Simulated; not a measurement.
# C₇H₁₉GaN₂O: a spread of methods and bases, part 2 of 2

Gaussian basis; the settings change from run to run.

### Step 6. BLYP/def2-mTZVP

This run has charge -1, multiplicity 2, the search for lower states set to full.

Input file in.yaml:

```yaml
crystal:
  periodic: [false, false, false]
  atoms:
    - {symbol: C, position_ang: [-1.037991, -2.512749, 0.421940]}
    - {symbol: C, position_ang: [-1.906380, -1.591223, -0.416984]}
    - {symbol: C, position_ang: [-2.965047, -0.908638, 0.430251]}
    - {symbol: O, position_ang: [-1.129181, -0.661568, -1.133218]}
    - {symbol: Ga, position_ang: [0.219297, 0.300995, -0.443356]}
    - {symbol: N, position_ang: [-0.097055, 1.654028, 0.733658]}
    - {symbol: C, position_ang: [0.898881, 2.212023, 1.608353]}
    - {symbol: C, position_ang: [-1.366678, 2.324810, 0.824271]}
    - {symbol: N, position_ang: [1.862229, -0.104779, -1.102029]}
    - {symbol: C, position_ang: [3.037018, 0.710437, -0.955385]}
    - {symbol: C, position_ang: [2.095925, -1.313445, -1.848297]}
    - {symbol: H, position_ang: [-0.526778, -1.941968, 1.208440]}
    - {symbol: H, position_ang: [-0.282284, -3.002391, -0.195804]}
    - {symbol: H, position_ang: [-1.632623, -3.286046, 0.915148]}
    - {symbol: H, position_ang: [-2.417822, -2.201515, -1.174906]}
    - {symbol: H, position_ang: [-3.562987, -0.231230, -0.182424]}
    - {symbol: H, position_ang: [-2.501133, -0.329887, 1.234712]}
    - {symbol: H, position_ang: [-3.635320, -1.643197, 0.884814]}
    - {symbol: H, position_ang: [0.554084, 2.208099, 2.653410]}
    - {symbol: H, position_ang: [1.825555, 1.636240, 1.572895]}
    - {symbol: H, position_ang: [1.140428, 3.256166, 1.354319]}
    - {symbol: H, position_ang: [-2.090130, 1.886460, 0.135336]}
    - {symbol: H, position_ang: [-1.789782, 2.262178, 1.838660]}
    - {symbol: H, position_ang: [-1.276660, 3.393907, 0.578126]}
    - {symbol: H, position_ang: [2.802347, 1.658744, -0.469223]}
    - {symbol: H, position_ang: [3.479485, 0.946445, -1.934774]}
    - {symbol: H, position_ang: [3.818876, 0.211239, -0.362056]}
    - {symbol: H, position_ang: [1.162505, -1.859185, -1.995124]}
    - {symbol: H, position_ang: [2.513217, -1.093384, -2.842132]}
    - {symbol: H, position_ang: [2.808003, -1.980594, -1.338612]}
basis:
  gaussian: {orbitals: def2-mTZVP}
total_charge: -1
magnetization: {spin_polarized: true, initial_magnetization: 1}
hamiltonian: {xc: {name: BLYP}}
scf: {lower_state_search: full}
output: {forces: true}
```

Run with:

```sh
dft run in.yaml --threads 11 --pin off --events-out ev --progress --plain --max-ram 120832MiB --backend cuda --devices 0, --max-vram 75GiB
```

The log of the run (excerpt; [...] marks lines left out):

```text
Functional definition: BLYP
  name "BLYP"
  cite "Becke, Phys. Rev. A 38, 3098 (1988) doi:10.1103/PhysRevA.38.3098"
  cite "Lee, Yang & Parr, Phys. Rev. B 37, 785 (1988) doi:10.1103/PhysRevB.37.785"
[...]
2927 factors; their error is unknown
[...]
mean field -64972.95608251 eV, -2387.7120957807 hartree, gradient 3.4e-5 eV, S^2 0.750857; 10 other end points of the search recorded, 0 dependent functions left out
[...]
reference -64972.95664589 eV, -2387.7121164846 hartree; 58, 57 occupied and 230, 231 virtual orbitals, 2927 factors
Total energy: -64972.95664589 eV, -2387.7121164846 hartree
Atom 0 at    -1.037991    -2.512749     0.421940 Å, force     0.185924    -0.202245     0.279965 eV/Å
Atom 1 at    -1.906380    -1.591223    -0.416984 Å, force    -0.116822    -0.178574    -0.033342 eV/Å
[...]
Atom 20 at     1.140428     3.256166     1.354319 Å, force     0.140854     0.372398    -0.034580 eV/Å
Atom 21 at    -2.090130     1.886460     0.135336 Å, force    -0.180901    -0.124227    -0.277259 eV/Å
Atom 22 at    -1.789782     2.262178     1.838660 Å, force    -0.185532     0.044269     0.339473 eV/Å
Atom 23 at    -1.276660     3.393907     0.578126 Å, force    -0.080313     0.367341    -0.050309 eV/Å
Atom 24 at     2.802347     1.658744    -0.469223 Å, force    -0.074572     0.294624     0.141332 eV/Å
Atom 25 at     3.479485     0.946445    -1.934774 Å, force     0.218616     0.121680    -0.295554 eV/Å
Atom 26 at     3.818876     0.211239    -0.362056 Å, force     0.303995    -0.117554     0.218176 eV/Å
Atom 27 at     1.162505    -1.859185    -1.995124 Å, force    -0.284311    -0.171164    -0.018564 eV/Å
Atom 28 at     2.513217    -1.093384    -2.842132 Å, force     0.168963    -0.008001    -0.353441 eV/Å
Atom 29 at     2.808003    -1.980594    -1.338612 Å, force     0.233973    -0.279589     0.103666 eV/Å
Dipole moment:     0.074617     0.061567     0.041702 e Å
```

It took 5.5 s on 1 × H100 with 11 threads of AMD EPYC 7R13, shared host.

Largest force 1.551 eV/Å, ⟨S²⟩ 0.751.

### Step 7. PBEsol/pcseg-2

Options: D3(BJ) with three-body dispersion.

Edit in.yaml of step 6 so:

```diff
@@ -34,7 +34,3 @@
 basis:
-  gaussian: {orbitals: def2-mTZVP}
-total_charge: -1
-magnetization: {spin_polarized: true, initial_magnetization: 1}
-hamiltonian: {xc: {name: BLYP}}
-scf: {lower_state_search: full}
-output: {forces: true}
+  gaussian: {orbitals: pcseg-2}
+hamiltonian: {xc: {name: PBEsol}, dispersion: d3bjatm}
```

The command is unchanged.

The log of the run:

```text
Functional definition: PBEsol
  name "PBEsol"
  cite "Perdew et al., Phys. Rev. Lett. 100, 136406 (2008) doi:10.1103/PhysRevLett.100.136406"
  cite "Perdew, Burke & Ernzerhof, Phys. Rev. Lett. 77, 3865 (1996) doi:10.1103/PhysRevLett.77.3865"
  parent pbesol
  exchange = pbesol_x
  correlation = pbesol_c
2944 factors; their error is unknown
mean field evaluation 1: about -64818.7308 eV, gradient 1.5e2 eV
mean field evaluation 2: about -64649.2940 eV, gradient 2.8e2 eV
mean field evaluation 4: about -64865.3393 eV, gradient 2.5e1 eV
mean field evaluation 8: about -64866.5751 eV, gradient 5.5e-1 eV
mean field evaluation 16: about -64866.4230 eV, gradient 2.3e-3 eV
mean field -64866.42297580 eV, -2383.7970763200 hartree, gradient 2.4e-5 eV, S^2 0.000000; 0 other end points of the search recorded, 0 dependent functions left out
reference -64866.42305800 eV, -2383.7970793407 hartree; 57, 57 occupied and 552, 552 virtual orbitals, 2944 factors
Total energy: -64866.77017071 eV, -2383.8098354977 hartree
```

It took 1.9 s on 1 × H100 with 11 threads of AMD EPYC 7R13, shared host.

### Step 8. wB97X/6-31G

Options: a point charge of 2.00 e beside it.

Edit in.yaml of step 7 so:

```diff
@@ -34,3 +34,3 @@
 basis:
-  gaussian: {orbitals: pcseg-2}
-hamiltonian: {xc: {name: PBEsol}, dispersion: d3bjatm}
+  gaussian: {orbitals: 6-31G, point_charges: [{charge: 2.00, position_ang: [6.346, -0.575, 0.920]}]}
+hamiltonian: {xc: {name: wB97X}}
```

Run with:

```sh
dft run in.yaml --threads 11 --pin off --events-out ev --progress --plain --max-ram 120832MiB --backend cpu
```

The log of the run (excerpt; [...] marks lines left out):

```text
Functional definition: wB97X
  name "wB97X"
  cite "Chai & Head-Gordon, J. Chem. Phys. 128, 084106 (2008) doi:10.1063/1.2834918"
  cite "Becke, J. Chem. Phys. 107, 8554 (1997) doi:10.1063/1.475007"
[...]
  # The coefficients of nought are those of the uniform gas.
[...]
      + exact_x_lr(omega)
[...]
      + integral(e_c_pw_opposite_spin*poly(b97_u_opposite, 1, cos1, cos2, cos3, cos4))
2095 factors; integrals over basis functions are off by at most 1.8e-4 eV
686 factors; integrals over basis functions are off by at most 3.3e-6 eV
[...]
mean field -64961.86795818 eV, -2387.3046147276 hartree, gradient 5.4e-5 eV, S^2 0.000000; 0 other end points of the search recorded, 0 dependent functions left out
reference -64961.86791590 eV, -2387.3046131738 hartree; 57, 57 occupied and 100, 100 virtual orbitals, 2095 factors
Total energy: -64961.86791590 eV, -2387.3046131738 hartree
```

Run time: 4 s. Hardware: 11 threads of AMD EPYC 7R13, shared host.

### Step 9. wB97X-V/def2-SVPD

This run has charge -1, multiplicity 2, restricted open-shell orbitals, atoms shaken by 0.08 Å, the search for lower states set to light.

Input file in.yaml:

```yaml
crystal:
  periodic: [false, false, false]
  atoms:
    - {symbol: C, position_ang: [-1.084332, -2.536183, 0.274568]}
    - {symbol: C, position_ang: [-1.772864, -1.700913, -0.358774]}
    - {symbol: C, position_ang: [-3.017805, -0.828143, 0.400901]}
    - {symbol: O, position_ang: [-1.228291, -0.704430, -1.148933]}
    - {symbol: Ga, position_ang: [0.280929, 0.301323, -0.514726]}
    - {symbol: N, position_ang: [-0.040519, 1.648275, 0.725656]}
    - {symbol: C, position_ang: [1.004508, 2.213417, 1.675470]}
    - {symbol: C, position_ang: [-1.363982, 2.379365, 0.713055]}
    - {symbol: N, position_ang: [1.901765, 0.013511, -1.117602]}
    - {symbol: C, position_ang: [3.105141, 0.658920, -1.082110]}
    - {symbol: C, position_ang: [2.144021, -1.408966, -1.880110]}
    - {symbol: H, position_ang: [-0.463565, -2.001751, 1.077229]}
    - {symbol: H, position_ang: [-0.331486, -3.001222, -0.114296]}
    - {symbol: H, position_ang: [-1.661330, -3.248223, 1.114118]}
    - {symbol: H, position_ang: [-2.352483, -2.046266, -1.258057]}
    - {symbol: H, position_ang: [-3.542680, -0.230157, -0.196870]}
    - {symbol: H, position_ang: [-2.512279, -0.226909, 1.207620]}
    - {symbol: H, position_ang: [-3.677292, -1.745747, 0.937474]}
    - {symbol: H, position_ang: [0.459006, 2.194876, 2.518795]}
    - {symbol: H, position_ang: [1.744463, 1.571840, 1.517567]}
    - {symbol: H, position_ang: [1.105354, 3.296298, 1.331170]}
    - {symbol: H, position_ang: [-2.122024, 1.808905, 0.125858]}
    - {symbol: H, position_ang: [-1.764356, 2.225099, 1.784102]}
    - {symbol: H, position_ang: [-1.202786, 3.569497, 0.674226]}
    - {symbol: H, position_ang: [2.867401, 1.642474, -0.447530]}
    - {symbol: H, position_ang: [3.429467, 0.830277, -1.910775]}
    - {symbol: H, position_ang: [3.817440, 0.149014, -0.475431]}
    - {symbol: H, position_ang: [1.241201, -1.787599, -1.989827]}
    - {symbol: H, position_ang: [2.436158, -1.231529, -2.978555]}
    - {symbol: H, position_ang: [2.897093, -1.946500, -1.325082]}
basis:
  gaussian: {orbitals: def2-SVPD}
total_charge: -1
magnetization: {spin_polarized: false, initial_magnetization: 1}
hamiltonian: {xc: {name: wB97X-V}}
scf: {lower_state_search: light}
```

Run with:

```sh
dft run in.yaml --threads 11 --pin off --events-out ev --progress --plain --max-ram 120832MiB --backend cuda --devices 0, --max-vram 75GiB
```

The log of the run (excerpt; [...] marks lines left out):

```text
Functional definition: wB97X-V
  name "wB97X-V"
  cite "Mardirossian & Head-Gordon, Phys. Chem. Chem. Phys. 16, 9904 (2014) doi:10.1039/C3CP54374A"
  cite "Becke, J. Chem. Phys. 107, 8554 (1997) doi:10.1063/1.475007"
  cite "Vydrov & Van Voorhis, J. Chem. Phys. 133, 244103 (2010) doi:10.1063/1.3521275"
[...]
      + integral(e_c_pw_opposite_spin*poly(b97_u_opposite, cos0, cos1)) + vv10(b, c)
3379 factors; their error is unknown
1242 factors; integrals over basis functions are off by at most 2.5e-6 eV
[...]
mean field -64942.86296674 eV, -2386.6061941742 hartree, gradient 5.9e-6 eV, S^2 0.750000; 6 other end points of the search recorded, 0 dependent functions left out
reference -64942.86296995 eV, -2386.6061942923 hartree; 58, 57 occupied and 335, 336 virtual orbitals, 3379 factors
Total energy: -64942.86296995 eV, -2386.6061942923 hartree
```

Wall time 10 s (1 × H100 with 11 threads of AMD EPYC 7R13, shared host).

### Step 10. revPBE0/def2-mTZVP

This run has multiplicity 3, restricted open-shell orbitals, D3(BJ) dispersion.

Input file in.yaml:

```yaml
crystal:
  periodic: [false, false, false]
  atoms:
    - {symbol: C, position_ang: [-1.037991, -2.512749, 0.421940]}
    - {symbol: C, position_ang: [-1.906380, -1.591223, -0.416984]}
    - {symbol: C, position_ang: [-2.965047, -0.908638, 0.430251]}
    - {symbol: O, position_ang: [-1.129181, -0.661568, -1.133218]}
    - {symbol: Ga, position_ang: [0.219297, 0.300995, -0.443356]}
    - {symbol: N, position_ang: [-0.097055, 1.654028, 0.733658]}
    - {symbol: C, position_ang: [0.898881, 2.212023, 1.608353]}
    - {symbol: C, position_ang: [-1.366678, 2.324810, 0.824271]}
    - {symbol: N, position_ang: [1.862229, -0.104779, -1.102029]}
    - {symbol: C, position_ang: [3.037018, 0.710437, -0.955385]}
    - {symbol: C, position_ang: [2.095925, -1.313445, -1.848297]}
    - {symbol: H, position_ang: [-0.526778, -1.941968, 1.208440]}
    - {symbol: H, position_ang: [-0.282284, -3.002391, -0.195804]}
    - {symbol: H, position_ang: [-1.632623, -3.286046, 0.915148]}
    - {symbol: H, position_ang: [-2.417822, -2.201515, -1.174906]}
    - {symbol: H, position_ang: [-3.562987, -0.231230, -0.182424]}
    - {symbol: H, position_ang: [-2.501133, -0.329887, 1.234712]}
    - {symbol: H, position_ang: [-3.635320, -1.643197, 0.884814]}
    - {symbol: H, position_ang: [0.554084, 2.208099, 2.653410]}
    - {symbol: H, position_ang: [1.825555, 1.636240, 1.572895]}
    - {symbol: H, position_ang: [1.140428, 3.256166, 1.354319]}
    - {symbol: H, position_ang: [-2.090130, 1.886460, 0.135336]}
    - {symbol: H, position_ang: [-1.789782, 2.262178, 1.838660]}
    - {symbol: H, position_ang: [-1.276660, 3.393907, 0.578126]}
    - {symbol: H, position_ang: [2.802347, 1.658744, -0.469223]}
    - {symbol: H, position_ang: [3.479485, 0.946445, -1.934774]}
    - {symbol: H, position_ang: [3.818876, 0.211239, -0.362056]}
    - {symbol: H, position_ang: [1.162505, -1.859185, -1.995124]}
    - {symbol: H, position_ang: [2.513217, -1.093384, -2.842132]}
    - {symbol: H, position_ang: [2.808003, -1.980594, -1.338612]}
basis:
  gaussian: {orbitals: def2-mTZVP}
magnetization: {spin_polarized: false, initial_magnetization: 2}
hamiltonian: {xc: {name: revPBE0}, dispersion: d3bj}
output: {forces: true}
```

Same command.

The log of the run (excerpt; [...] marks lines left out):

```text
Functional definition: revPBE0
  name "revPBE0"
  cite "Zhang & Yang, Phys. Rev. Lett. 80, 890 (1998) doi:10.1103/PhysRevLett.80.890"
  cite "Adamo & Barone, J. Chem. Phys. 110, 6158 (1999) doi:10.1063/1.478522"
  cite "Perdew, Burke & Ernzerhof, Phys. Rev. Lett. 77, 3865 (1996) doi:10.1103/PhysRevLett.77.3865"
[...]
2771 factors; integrals over basis functions are off by at most 1.1e-3 eV
[...]
mean field -64964.54976205 eV, -2387.4031692021 hartree, gradient 1.7e-6 eV, S^2 2.000000; 7 other end points of the search recorded, 0 dependent functions left out
[...]
reference -64964.54983023 eV, -2387.4031717077 hartree; 58, 56 occupied and 230, 232 virtual orbitals, 2771 factors
Total energy: -64966.17283564 eV, -2387.4628160561 hartree
Atom 0 at    -1.037991    -2.512749     0.421940 Å, force     0.005715    -0.154889     0.243880 eV/Å
[...]
Atom 20 at     1.140428     3.256166     1.354319 Å, force    -0.146038    -0.058887    -0.061005 eV/Å
Atom 21 at    -2.090130     1.886460     0.135336 Å, force     0.108161    -0.094136    -0.105449 eV/Å
Atom 22 at    -1.789782     2.262178     1.838660 Å, force     0.117806     0.017257    -0.045280 eV/Å
Atom 23 at    -1.276660     3.393907     0.578126 Å, force     0.063920    -0.081263     0.067609 eV/Å
Atom 24 at     2.802347     1.658744    -0.469223 Å, force    -0.109358     0.007021     0.014172 eV/Å
Atom 25 at     3.479485     0.946445    -1.934774 Å, force    -0.008181    -0.038217     0.057223 eV/Å
Atom 26 at     3.818876     0.211239    -0.362056 Å, force    -0.098815    -0.082941    -0.041806 eV/Å
Atom 27 at     1.162505    -1.859185    -1.995124 Å, force    -0.070914     0.056141     0.084809 eV/Å
Atom 28 at     2.513217    -1.093384    -2.842132 Å, force     0.038693    -0.021704     0.063074 eV/Å
Atom 29 at     2.808003    -1.980594    -1.338612 Å, force    -0.009384     0.117195     0.030578 eV/Å
Dipole moment:     0.453258     0.367916     0.333396 e Å
```

Run time: 5.5 s. Hardware: 1 × H100 with 11 threads of AMD EPYC 7R13, shared host.

Largest force 3.417 eV/Å, dipole 3.23 D.

### Step 11. The runs in one table

```csv
level,charge,multiplicity,geometry,functions,energy (eV),time
B3LYP/def2-SVPD,0,1,relaxed,393,-64963.046,2 s
SVWN5/STO-3G,1,2,relaxed,87,-64001.899,4.3 s
LC-wPBE/def2-mTZVP,0,1,scaled,288,-64934.286,2 s
wB97/ANO-RCC-VTZP,0,1,"shaken, point charge",609,-65493.664,10 s
BLYP/def2-mTZVP,-1,2,relaxed,288,-64972.957,5.5 s
PBEsol/pcseg-2,0,1,relaxed,609,-64866.770,1.9 s
wB97X/6-31G,0,1,"relaxed, point charge",157,-64961.868,4 s
wB97X-V/def2-SVPD,-1,2,shaken,393,-64942.863,10 s
revPBE0/def2-mTZVP,0,3,relaxed,288,-64966.173,5.5 s
```

### Step 12. Summary of results

The summary covers parts 1 to 2.

```
                                         quantity                    value
                                             runs                        9
                                         quickest    PBEsol/pcseg-2, 1.9 s
                                          slowest  wB97/ANO-RCC-VTZP, 10 s
spread of total energies, same state and geometry                  96.3 eV
```

wB97/ANO-RCC-VTZP took 5 times as long as PBEsol/pcseg-2. The jobs differ in tasks and options as well as level. The totals spread over 96 eV; they can't be compared across methods or bases. At the PBE0-D4/def2-TZVP geometry and in the same state, runs without warnings or point charges leave forces up to 0.23 eV/Å (B3LYP/def2-SVPD), against 4.9 eV/Å where the atoms were moved.
